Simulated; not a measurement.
**BGaH₃N: Born-Oppenheimer dynamics**

What does BGaH₃N do in its first 30 fs with a Nosé-Hoover thermostat, with the temperature set to 1500 K?

The runs use an electronic-structure code, Gaussian basis; PBE/def2-SVP with D3(BJ) with three-body dispersion.

**1. The relaxed structure**

The structure was relaxed beforehand with PBE0-D4 in a triple-zeta def2 set.

SMILES `[BH]1[NH][GaH]1`, 6 atoms, charge 0, spin multiplicity 1.

Atoms are counted from 1 here; the program's logs count them from 0.

Bond lengths: B1–N2 1.367 Å, B1–Ga3 2.011 Å, B1–H4 1.191 Å, N2–Ga3 1.953 Å, N2–H5 1.013 Å, Ga3–H6 1.556 Å. Angles: N2–B1–Ga3 67.6°, N2–B1–H4 139.5°, Ga3–B1–H4 152.9°, B1–N2–Ga3 72.1°, B1–N2–H5 130.1°, Ga3–N2–H5 157.8°, B1–Ga3–N2 40.3°, B1–Ga3–H6 159.4°, N2–Ga3–H6 119.1°.

**2. Dynamics**

in.yaml

```yaml
crystal:
  periodic: [false, false, false]
  atoms:
    - {symbol: B, position_ang: [-0.596328, -0.759467, -0.315187]}
    - {symbol: N, position_ang: [0.293202, 0.215069, -0.672517]}
    - {symbol: Ga, position_ang: [0.080810, 0.278621, 1.268034]}
    - {symbol: H, position_ang: [-1.259863, -1.610033, -0.820635]}
    - {symbol: H, position_ang: [0.643649, 0.475463, -1.587076]}
    - {symbol: H, position_ang: [0.880629, 1.336347, 2.081281]}
basis:
  gaussian: {orbitals: def2-SVP}
hamiltonian: {xc: {name: PBE}, dispersion: d3bjatm}
md: {timestep: 1 fs, n_steps: 30, ensemble: nvt_nose_hoover, temperature: 1500, initial_velocities: maxwell_boltzmann, seed: 89}
```

The run is started by

```bash
$ dft run in.yaml --threads 2 --pin off --events-out ev --progress --plain --max-ram 4352MiB
```

Log (excerpt; [...] marks lines left out):

```text
Functional definition: PBE
  name "PBE"
  cite "Perdew, Burke & Ernzerhof, Phys. Rev. Lett. 77, 3865 (1996) doi:10.1103/PhysRevLett.77.3865"
  parent pbe
[...]
855 factors; their error is unknown
[...]
mean field -54573.40861821 eV, -2005.5357755341 hartree, gradient 3.8e-5 eV, S^2 0.000000; 0 other end points of the search recorded, 0 dependent functions left out
[...]
reference -54573.40865359 eV, -2005.5357768344 hartree; 23, 23 occupied and 52, 52 virtual orbitals, 855 factors
md step     0: t =     0.00 fs  T =  1500.0 K  F+E_penalty+E_count = -54573.49281462 eV  E_kin = 0.775560 eV  conserved = -54572.71725462 eV  (27 SCF iters)
[...]
md step     7: t =     7.00 fs  T =   418.4 K  F+E_penalty+E_count = -54572.92935657 eV  E_kin = 0.216326 eV  conserved = -54572.71333555 eV  (30 SCF iters, 3 dispersion substeps)
[...]
md step    14: t =    14.00 fs  T =   628.3 K  F+E_penalty+E_count = -54573.03654148 eV  E_kin = 0.324837 eV  conserved = -54572.71347935 eV  (29 SCF iters, 3 dispersion substeps)
[...]
md step    21: t =    21.00 fs  T =   589.5 K  F+E_penalty+E_count = -54573.01147906 eV  E_kin = 0.304807 eV  conserved = -54572.71356716 eV  (30 SCF iters, 3 dispersion substeps)
[...]
md step    28: t =    28.00 fs  T =   727.9 K  F+E_penalty+E_count = -54573.07655041 eV  E_kin = 0.376330 eV  conserved = -54572.71299792 eV  (29 SCF iters, 3 dispersion substeps)
[...]
md step    29: t =    29.00 fs  T =   907.6 K  F+E_penalty+E_count = -54573.17183000 eV  E_kin = 0.469274 eV  conserved = -54572.71662162 eV  (30 SCF iters, 3 dispersion substeps)
[...]
md step    30: t =    30.00 fs  T =  1063.3 K  F+E_penalty+E_count = -54573.25250978 eV  E_kin = 0.549774 eV  conserved = -54572.71839899 eV  (29 SCF iters, 3 dispersion substeps)
Total energy: -54573.25254485 eV, -2005.5300399440 hartree
Atom 0 at    -0.595750    -0.817995    -0.364666 Å, force    -0.153721     0.996549     1.555436 eV/Å
Atom 1 at     0.274647     0.235003    -0.649253 Å, force     0.115524    -0.738694    -0.833252 eV/Å
Atom 2 at     0.086461     0.287013     1.264616 Å, force    -0.358152    -0.525567     0.833846 eV/Å
Atom 3 at    -1.422122    -1.648638    -0.661107 Å, force     0.318960    -0.085344    -0.587610 eV/Å
Atom 4 at     0.681122     0.429000    -1.567710 Å, force     0.130664     0.369319    -0.399785 eV/Å
Atom 5 at     0.866145     1.191597     2.346186 Å, force    -0.053275    -0.016262    -0.568636 eV/Å
Dipole moment:     0.142674     0.102277    -0.198080 e Å
```

It took 28 s on 2 threads of Arm Neoverse V1, shared host.

**3. The trajectory**

Every 2 steps, with energies from the start:

| time (fs) | T (K) | potential (meV) | conserved (meV) | B1–Ga3 (Å) |
| --- | --- | --- | --- | --- |
| 0.0 | 1500 | 0.0 | 0.00 | 2.011 |
| 2.0 | 1338 | 85.0 | 1.17 | 1.972 |
| 4.0 | 1015 | 251.8 | 0.91 | 1.936 |
| 6.0 | 589 | 474.4 | 3.31 | 1.907 |
| 8.0 | 307 | 621.5 | 4.35 | 1.891 |
| 10.0 | 303 | 622.9 | 3.41 | 1.890 |
| 12.0 | 456 | 542.1 | 1.30 | 1.900 |
| 14.0 | 628 | 456.3 | 3.78 | 1.916 |
| 16.0 | 917 | 303.1 | -1.65 | 1.933 |
| 18.0 | 894 | 317.9 | -0.26 | 1.953 |
| 20.0 | 652 | 448.4 | 3.60 | 1.977 |
| 22.0 | 585 | 483.5 | 3.07 | 2.007 |
| 24.0 | 656 | 446.0 | 0.32 | 2.038 |
| 26.0 | 618 | 469.5 | 2.77 | 2.064 |
| 28.0 | 728 | 416.3 | 4.26 | 2.080 |
| 30.0 | 1063 | 240.3 | -1.14 | 2.084 |

Positions (Å) and forces (eV/Å) at 30.0 fs:

```xyz
6

B    -0.596   -0.818   -0.365   -0.154    0.997    1.555
N     0.275    0.235   -0.649    0.116   -0.739   -0.833
Ga    0.086    0.287    1.265   -0.358   -0.526    0.834
H    -1.422   -1.649   -0.661    0.319   -0.085   -0.588
H     0.681    0.429   -1.568    0.131    0.369   -0.400
H     0.866    1.192    2.346   -0.053   -0.016   -0.569
```

**4. Summary of results**

| quantity | value |
| --- | --- |
| length | 30 steps of 1.0 fs |
| temperature, first and last frame | 1500, 1063 K |
| temperature, second half | mean 751 K, from 585 to 1063 K |
| swing of the potential | 642 meV |
| largest change of the conserved energy | 5.54 meV |
| range of B1–Ga3 | 1.889 to 2.084 Å |

**Reading.** From 1500 K at the start the temperature swings between 269 and 1500 K: with 6 atoms it has no steady value yet; starting near a minimum, about half of the kinetic energy flows into the potential. The conserved energy moves by 5.54 meV, 0.9 % of the potential's swing, so the step is short enough for this stretch. B1–Ga3 swings most, by 0.19 Å; no bond breaks. A run of 30 fs gives no averages.
